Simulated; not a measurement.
# MnIr3: energies, forces and stress near the listed structure, part 2 of 4

Aim: see how energy, forces, stress and gap of MnIr3 answer to swapped elements. Nothing is relaxed unless a step says so.

DFT PBEsol, scalar-relativistic, plane waves, PAW.

### Step 3. One element swapped, cell strained: Mn → Co

input.yaml

```yaml
crystal:
  lattice:
    - [5.5686248012, 0.0, 0.0]
    - [-2.7843124006, 4.8225705419, 0.0]
    - [0.0, 0.0, 4.4065043033]
  atoms:
    - { symbol: Co, position: [0.3333333333, 0.6666666667, 0.75], spin: 2.08 }
    - { symbol: Co, position: [0.6666666667, 0.3333333333, 0.25], spin: 2.08 }
    - { symbol: Ir, position: [0.16817322, 0.33634644, 0.25], spin: 0.41 }
    - { symbol: Ir, position: [0.66365356, 0.83182678, 0.25], spin: 0.41 }
    - { symbol: Ir, position: [0.16817322, 0.83182678, 0.25], spin: 0.41 }
    - { symbol: Ir, position: [0.83182678, 0.66365356, 0.75], spin: 0.41 }
    - { symbol: Ir, position: [0.33634644, 0.16817322, 0.75], spin: 0.41 }
    - { symbol: Ir, position: [0.83182678, 0.16817322, 0.75], spin: 0.41 }
basis:
  ecutwfc: 420
kpoints:
  mp_grid: { grid: [6, 6, 8] }
hamiltonian:
  xc: pbesol
scf:
  occupations: { method: gaussian, width: 0.1 }
output:
  forces: true
  stress: true
  eigenvalues: true
  populations: true
magnetization:
  spin_polarized: true
```

Command:

```
$ dft run input.yaml --threads 1 --pin off --max-ram 2560MiB --backend cpu --events-out ev --progress --plain --runs-dir out
```

What it wrote:

```text
Warning: RAYON_NUM_THREADS=1 ignored (pool sized by the plan → 1); use --threads N
Engine: dft, x86_64-unknown-linux-gnu
Pseudopotentials: kind: paw
Pseudopotential: Co, paw, valence charge 17, recommended cutoff 420 eV (normal), Co.paw
Pseudopotential: Ir, paw, valence charge 17, recommended cutoff 420 eV (normal), Ir.paw
Functional definition: PBEsol
  exchange = pbesol_x
  correlation = pbesol_c
Crystal: 8 atoms, lattice volume = 118.337 Å³
Basis set: ecut = 420 eV, 2307 PW (Γ), exchange–correlation on 80×80×60 points (8 copies of the dense FFT grid, shifted against one another)
Bands: 86, of which v1, the nominal top of the filled ones, is band 68 counted from 1 (67 counted from 0)
Symmetry: 24 space group operations
Space group: P63/mmc (ITA 194), of the structure as read, at distance tolerance 4.9e-5 Å
Magnetic group: BNS 194.263 (UNI 1493), of the structure as read, at distance tolerance 4.9e-5 Å
k-points: 35 of 288
Non-local potential: Co, projectors of the file, l = 0: 3, l = 1: 2, l = 2: 3, l = 3: 1
Non-local potential: Ir, projectors of the file, l = 0: 3, l = 1: 2, l = 2: 2, l = 3: 1
PAW form: soft (Blöchl's): semilocal exchange-correlation on the pseudo side does not see the compensation charge
PAW frozen core: Co, regenerated for the run's functional, and the local potential with it (the file was generated under x = pbe(κ = 0.804, μ = 0.2195149727645171), c = pbe(β = 0.06672455060314922))
PAW frozen core: Ir, regenerated for the run's functional, and the local potential with it (the file was generated under x = pbe(κ = 0.804, μ = 0.2195149727645171), c = pbe(β = 0.06672455060314922))
PAW one-centre angular grid: Co, 590 points (default); XC on 64 Gauss nodes
PAW one-centre angular grid: Ir, 590 points (default); XC on 64 Gauss nodes
Initial density: superposition of atomic densities (chi_scale 0.1, normalization cell)
Starting moments: Σ|m| = 6.62 μB on 8 of 8 sites
Initial wavefunctions: pseudopotential atomic-orbital guess
Functional: x = pbesol(κ = 0.804, μ = 0.12345679012345678), c = pbesol(β = 0.046)
iter 1 solved again at ethr=2.56e-3 eV; its pass at ethr=3.10e-3 eV (dr2=3.48e0 eV) is discarded
SCF iter   1: F=—  HF=-80978.548548 eV  |F-HF|=—  |Δ(HF+E_count)|=         —  Δρ=3.93e-2 (↑2.63e-2 ↓3.93e-2)  dr2=3.50e0  dr2_m=1.82e-1  M=5.821 μB ∫|m|=5.952 μB  β_m=0.30  ethr=2.56e-3  ⟨swp⟩=1.9  Hψ=25012  notcnv=0
Mixer restart at iter 1: flushing history
preconditioner: auto → Kerker (q_TF=auto, 2.792 Å⁻¹)  [metal: Δε(μ)=0.005 eV  Ē_g=7.355 eV  σ=0.100 eV  W_gap=0.03  n_scr=44 (ndim 8)  ℏωp=29.0 eV  f_vac=0.000  D(μ)=11.88/eV (n_scr^D=148)]
spin=Collinear: Kerker preconditioning applied to the charge; magnetization (m = ρ↑ − ρ↓) channel mixes plain (no charge-response kernel on spin).
SCF iter   2: F=—  HF=-80977.524206 eV  |F-HF|=—  |Δ(HF+E_count)|=    1.02e0  Δρ=1.95e-2 (↑1.82e-2 ↓1.95e-2)  dr2=1.47e0  dr2_m=5.99e-2  M=5.771 μB ∫|m|=5.938 μB  β_m=0.44  ethr=2.56e-3  ⟨swp⟩=2.0  Hψ=7311  notcnv=0
SCF iter   3: F=—  HF=-80978.022172 eV  |F-HF|=—  |Δ(HF+E_count)|=   4.98e-1  Δρ=8.64e-3 (↑6.82e-3 ↓8.64e-3)  dr2=2.67e-1  dr2_m=1.17e-2  M=5.757 μB ∫|m|=5.993 μB  β_m=0.52  ethr=1.08e-3  ⟨swp⟩=2.5  Hψ=9359  notcnv=0  defer=439
SCF iter   4: F=—  HF=-80978.418530 eV  |F-HF|=—  |Δ(HF+E_count)|=   3.96e-1  Δρ=8.04e-3 (↑3.44e-3 ↓8.04e-3)  dr2=1.66e-1  dr2_m=1.26e-2  M=5.720 μB ∫|m|=6.011 μB  β_m=0.74  ethr=1.96e-4  ⟨swp⟩=2.1  Hψ=8641  notcnv=0  defer=543
SCF iter   5: F=—  HF=-80978.497429 eV  |F-HF|=—  |Δ(HF+E_count)|=   7.89e-2  Δρ=5.94e-3 (↑1.07e-3 ↓5.94e-3)  dr2=2.15e-2  dr2_m=1.01e-2  M=5.809 μB ∫|m|=6.136 μB  β_m=0.84  ethr=1.22e-4  ⟨swp⟩=2.0  Hψ=8811  notcnv=0  defer=589
SCF iter   6: F=—  HF=-80978.504619 eV  |F-HF|=—  |Δ(HF+E_count)|=   7.19e-3  Δρ=3.96e-3 (↑7.48e-4 ↓3.96e-3)  dr2=1.14e-2  dr2_m=4.77e-3  M=5.846 μB ∫|m|=6.175 μB  β_m=0.92  ethr=1.58e-5  ⟨swp⟩=1.8  Hψ=7432  notcnv=0  defer=577
SCF iter   7: F=—  HF=-80978.507329 eV  |F-HF|=—  |Δ(HF+E_count)|=   2.71e-3  Δρ=4.47e-4 (↑4.47e-4 ↓1.06e-4)  dr2=1.28e-4  dr2_m=6.49e-5  M=5.862 μB ∫|m|=6.196 μB  β_m=0.96  ethr=8.37e-6  ⟨swp⟩=2.0  Hψ=10817  notcnv=0  defer=579
SCF iter   8: F=—  HF=-80978.507350 eV  |F-HF|=—  |Δ(HF+E_count)|=   2.06e-5  Δρ=2.90e-4 (↑2.90e-4 ↓8.12e-5)  dr2=5.59e-5  dr2_m=3.18e-5  M=5.874 μB ∫|m|=6.209 μB  β_m=0.98  ethr=9.40e-8  ⟨swp⟩=2.0  Hψ=7869  notcnv=0  defer=579
SCF iter   9: F=—  HF=-80978.507339 eV  |F-HF|=—  |Δ(HF+E_count)|=   1.03e-5  Δρ=5.90e-5 (↑5.90e-5 ↓4.52e-5)  dr2=3.20e-6  dr2_m=2.31e-6  M=5.879 μB ∫|m|=6.215 μB  β_m=0.92  ethr=4.11e-8  ⟨swp⟩=1.7  Hψ=8517  notcnv=0  defer=579
SCF iter  10: F=—  HF=-80978.507340 eV  |F-HF|=—  |Δ(HF+E_count)|=   5.74e-7  Δρ=1.34e-5 (↑4.33e-6 ↓1.34e-5)  dr2=2.29e-7  dr2_m=3.67e-8  M=5.879 μB ∫|m|=6.215 μB  β_m=0.96  ethr=2.35e-9  ⟨swp⟩=2.0  Hψ=8529  notcnv=0  defer=579
SCF iter  11: F=—  HF=-80978.507340 eV  |F-HF|=—  |Δ(HF+E_count)|=   3.24e-8  Δρ=4.49e-6 (↑1.49e-6 ↓4.49e-6)  dr2=2.76e-8  dr2_m=4.00e-9  M=5.879 μB ∫|m|=6.215 μB  β_m=0.98  ethr=1.68e-10  ⟨swp⟩=2.1  Hψ=8156  notcnv=0  defer=579
SCF iter  12: F=-80978.507340 eV  HF=-80978.507340 eV  |F-HF|=1.66e-9  |Δ(HF+E_count)|=  1.75e-10  Δρ=1.12e-6 (↑1.95e-7 ↓1.12e-6)  dr2=1.93e-9  dr2_m=2.52e-10  M=5.879 μB ∫|m|=6.215 μB  ethr=2.03e-11  ⟨swp⟩=7.5  Hψ=22472  notcnv=0
SCF 1 converged in 12 iterations: F = -80978.507340 eV  dr2 = 1.93e-9
SCF converged after 12 iterations
Magnetization: 5.8787 μB (70.9393 up, 65.0607 down)
Absolute magnetization: 6.2158 μB (∫|ρ↑−ρ↓|, with the PAW one-centre terms)
Spin contamination: 0.2481 ħ² per cell (⟨S²⟩ above its minimum at these occupations)
Per-site moments (μB) at R_I (Å): [(1.891777454264259, 1.1215104627121684), (1.8917774542642587, 1.1215104627121684), (0.3693747366039592, 1.1215104627121686), (0.3693747366039595, 1.1215104627121686), (0.3693747366039589, 1.1215104627121684), (0.3693747366039593, 1.1215104627121686), (0.3693747366039597, 1.1215104627121686), (0.36937473660395914, 1.1215104627121684)]
Free energy (F): -80978.507340 eV
Harris-Foulkes:  -80978.507340 eV  (|F-HF|=1.66e-9)
Internal energy: -80978.451124 eV  (E = F + TS)
E sigma→0 (E₀):  -80978.479232 eV
Entropy (-TS):   -0.056216 eV (-7.027 meV/atom)
Fermi energy:    21.140384 eV
--- Per-component energies (eV) ---
  E_band       = -1319.437119
  E_kinetic    = 4612.702458
  E_local      = -13237.114354  (includes V_loc(G=0)·N_el)
  E_nonlocal   = 1370.081805
  E_hartree    = 5250.179342
  E_xc         = -1901.206169
  E_vxc        = -2189.547572  (∫ρ·V_xc dr)
  E_paw        = -57494.885612  (= ΣΔE_a)
  E_vpaw       = -2375.915411  (= ΣTr[D̂ρ^β])
  E_aug_tail   = 0.000450  (compensation charges beyond the density's cutoff)
  E_ewald      = -19580.177591
  E_core_change = 1.968547  (= ΣΔE_core)
  E_smearing   = -0.056216  (= −TS)
  E_closure    = 0.000000  (closes the sum)
  Σ components = -80978.507340   (vs F -80978.507340, Δ=0.00e0)
--- Forces (eV/Å), atoms counted from 1 ---
  atom   1  Co    -0.00000000    -0.00000000     0.00000000
  atom   2  Co     0.00000000     0.00000000     0.00000000
  atom   3  Ir    -0.00000000     0.19613879     0.00000000
  atom   4  Ir    -0.16986118    -0.09806940     0.00000000
  atom   5  Ir     0.16986118    -0.09806940     0.00000000
  atom   6  Ir     0.00000000    -0.19613879     0.00000000
  atom   7  Ir     0.16986118     0.09806940     0.00000000
  atom   8  Ir    -0.16986118     0.09806940     0.00000000
  max |Σ_I F_I| component: 2.78e-17 eV/Å
--- Stress (GPa, compression-positive) ---
      -27.912819      -0.000000       0.000000
        0.000000     -27.912819       0.000000
        0.000000       0.000000     -25.234469
  P = ⅓ Tr σ = -27.0200 GPa (-270.200 kbar)
--- Band table (eV; the first three rows and the last of 70) ---
  k-point 0 ↑: bands = ["-74.9316", "-74.9315", "-71.3794", "-71.3466", "-71.3466", "-71.3403", "-71.3273", "-71.3273", "-38.3435", "-38.3428", "-38.3080", "-38.3080", "-38.3073", "-38.3073", "-28.4910", "-28.4738", "-28.3785", "-28.3120", "-28.3120", "-28.2758", "-28.2758", "-28.2620", "-28.2620", "-28.1379", "-28.0849", "-28.0849", "-28.0166", "-28.0166", "-28.0088", "-27.9868", "-27.9868", "-27.9613", "11.3539", "14.5248", "14.9029", "15.0382", "15.0548", "15.0548", "15.0649", "15.1970", "15.1970", "15.9682", "15.9682", "17.5626", "17.7539", "17.7539", "18.1181", "18.1181", "18.1610", "18.1610", "18.1745", "18.1925", "18.4120", "18.4613", "18.4613", "18.5731", "18.5731", "18.6455", "18.8227", "18.8227", "18.9156", "18.9156", "20.7383", "20.7383", "20.9516", "20.9516", "20.9732", "21.1044", "21.1044", "21.1847", "21.1847", "21.9882", "22.4367", "22.5001", "22.5458", "23.8783", "23.8783", "24.0960", "25.1036", "25.1036", "27.9666", "28.9784", "28.9784", "29.4567", "30.4941", "30.7328"]
  k-point 1 ↑: bands = ["-74.9316", "-74.9315", "-71.3779", "-71.3458", "-71.3458", "-71.3418", "-71.3280", "-71.3280", "-38.3434", "-38.3428", "-38.3079", "-38.3079", "-38.3073", "-38.3073", "-28.4896", "-28.4726", "-28.3667", "-28.3494", "-28.3494", "-28.2786", "-28.2786", "-28.2278", "-28.2278", "-28.1312", "-28.0803", "-28.0803", "-28.0241", "-28.0166", "-28.0166", "-27.9849", "-27.9849", "-27.9681", "11.5145", "14.5183", "14.5964", "14.9076", "14.9076", "14.9269", "15.2628", "15.2628", "15.6540", "16.2484", "16.2484", "17.2168", "17.2168", "17.3080", "17.6910", "18.0141", "18.0141", "18.0558", "18.0558", "18.1471", "18.5069", "18.5069", "18.6297", "18.7961", "18.7961", "19.0670", "19.0670", "19.3297", "19.3297", "19.3856", "20.3134", "20.7423", "20.7423", "20.8236", "20.8236", "21.0318", "21.0318", "21.2281", "21.2281", "21.8976", "22.3080", "22.3506", "22.4245", "23.6495", "23.6495", "24.1021", "25.0059", "25.0059", "28.7570", "28.8230", "28.8230", "29.3270", "29.6385", "29.6385"]
  k-point 2 ↑: bands = ["-74.9316", "-74.9315", "-71.3737", "-71.3461", "-71.3438", "-71.3438", "-71.3301", "-71.3301", "-38.3433", "-38.3429", "-38.3079", "-38.3079", "-38.3074", "-38.3074", "-28.4859", "-28.4712", "-28.3830", "-28.3830", "-28.3309", "-28.3165", "-28.3165", "-28.1649", "-28.1649", "-28.1123", "-28.0729", "-28.0729", "-28.0671", "-28.0161", "-28.0161", "-27.9875", "-27.9832", "-27.9832", "11.9779", "14.3252", "14.4642", "14.7597", "14.7597", "14.9446", "15.4119", "15.4119", "16.2614", "16.4868", "16.4868", "16.5938", "16.6542", "16.6542", "17.9844", "17.9844", "17.9960", "18.0696", "18.2284", "18.2284", "18.3474", "18.3474", "18.6751", "18.8787", "18.8787", "19.0709", "19.3455", "19.3455", "20.3614", "20.3614", "20.4592", "20.6408", "20.6408", "20.6809", "20.6809", "20.8013", "20.8013", "21.3049", "21.3786", "21.3786", "21.8250", "22.1919", "22.3896", "22.9677", "22.9677", "23.8948", "24.6635", "24.6635", "28.3851", "28.3851", "28.5591", "28.5591", "29.0139", "29.0244"]
  k-point 34 ↓: bands = ["-72.7063", "-72.7063", "-71.1382", "-71.1382", "-71.1354", "-71.1354", "-71.1253", "-71.1253", "-36.1509", "-36.1509", "-36.1443", "-36.1443", "-36.1443", "-36.1443", "-28.1054", "-28.1054", "-28.1031", "-28.1031", "-28.0835", "-28.0835", "-27.9646", "-27.9646", "-27.9038", "-27.9038", "-27.8463", "-27.8463", "-27.8242", "-27.8242", "-27.7658", "-27.7658", "-27.7416", "-27.7416", "14.9834", "14.9834", "15.2465", "15.2465", "15.7679", "15.7679", "16.4246", "16.4246", "16.7713", "16.7713", "16.8082", "16.8082", "17.1848", "17.1848", "17.6927", "17.6927", "17.7754", "17.7754", "18.2526", "18.2526", "18.4931", "18.4931", "18.7677", "18.7677", "19.3932", "19.3932", "19.9269", "19.9269", "20.0019", "20.0019", "20.2471", "20.2471", "21.5327", "21.5327", "21.7043", "21.7043", "21.7167", "21.7167", "21.7688", "21.7688", "22.1112", "22.1112", "22.1131", "22.1131", "22.2947", "22.2947", "27.5459", "27.5459", "28.7934", "28.7934", "29.8725", "29.8725", "33.6398", "33.6398"]
--- Löwdin populations: 8 sites ---
  site symbol       q [e]    m [muB]
     0     Co     16.5823     1.8390
     1     Co     16.5823     1.8390
     2     Ir     16.8615     0.3971
     3     Ir     16.8615     0.3971
     4     Ir     16.8615     0.3971
     5     Ir     16.8615     0.3971
     6     Ir     16.8615     0.3971
     7     Ir     16.8615     0.3971
  spilling = 0.012254 (of n_electrons = 136.000000)
```

Run time: 29 s. Hardware: 1 thread of AMD EPYC 9R45 (Zen 5), shared host; peak memory 0.84 GiB.

By site:

```tsv
atom	moment in the atom's sphere (μB)	Löwdin electrons
Co1	1.89	16.58
Co2	1.89	16.58
Ir3	0.37	16.86
Ir4	0.37	16.86
Ir5	0.37	16.86
Ir6	0.37	16.86
Ir7	0.37	16.86
Ir8	0.37	16.86
```

The Löwdin counts miss 1.67 of the 136 electrons, which the atomic orbitals do not span, so they are no charges.

[end of part 2 of 4]
